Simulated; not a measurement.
The system is MnCo.

```
Co Mn
1.0
     2.85360    0.00000    0.00000
     0.00000    2.85360    0.00000
     0.00000    0.00000    2.85360
Co Mn
1 1
Cartesian
  1.4268 1.4268 1.4268
  0.0000 0.0000 0.0000
```

The cell comes from a database or a generator and needn't be the stable form of this composition.

```yaml
Program: an electronic-structure code
Task: single point
Functional: PBE
Potentials_or_basis: all-electron LAPW, scalar-relativistic
Cutoff: 310 eV (chosen from the basis error)
Basis_error_allowed: 0.001 eV/atom
k_mesh: 9 × 9 × 9
Occupations: fermi-dirac, width 0.05 eV
Spin: collinear spin, ferromagnetic start
Starting_moments: "[2.0, 4.0] μB"
```

On this cell: pressure -0.2 GPa; largest force zero by symmetry; net moment 4.03 μB per cell; site moments Co +1.23; Mn +2.83 μB; band gap on the k mesh none (metal or under the smearing width).

The same run follows on a disturbed copy (atoms moved at random, drawn with an rms of 0.05 Å):

```
CELL_PARAMETERS angstrom
2.85360 0.00000 0.00000
0.00000 2.85360 0.00000
0.00000 0.00000 2.85360
ATOMIC_POSITIONS crystal
Co 0.49913 0.50437 0.49006
Mn 0.99083 0.00424 0.99675
```

Question: What changes?

Answer: The energy (extrapolated to zero smearing) moves by +1.7 meV/atom; pressure -0.1 GPa; largest force 0.221 eV/Å; net moment 4.03 μB per cell; site moments Co +1.23; Mn +2.82 μB; band gap on the k mesh none (metal or under the smearing width).

Forces in eV/Å, atoms in the order of the input:
```
Co  -0.172 -0.003  0.138
Mn   0.172  0.003 -0.138
```

Run times: of two timed runs behind this (PBE single point; inputs of 2 atoms), the shorter took 16 s of wall time and the longer 3.5 min, on 2 threads of Arm Neoverse V1. Launch command: `dft run input.yaml --threads 2 --pin off --max-ram 6144MiB --backend cpu --events-out ev --progress --plain --runs-dir out`. The hosts were shared, so the times are rough. The program was a development build.
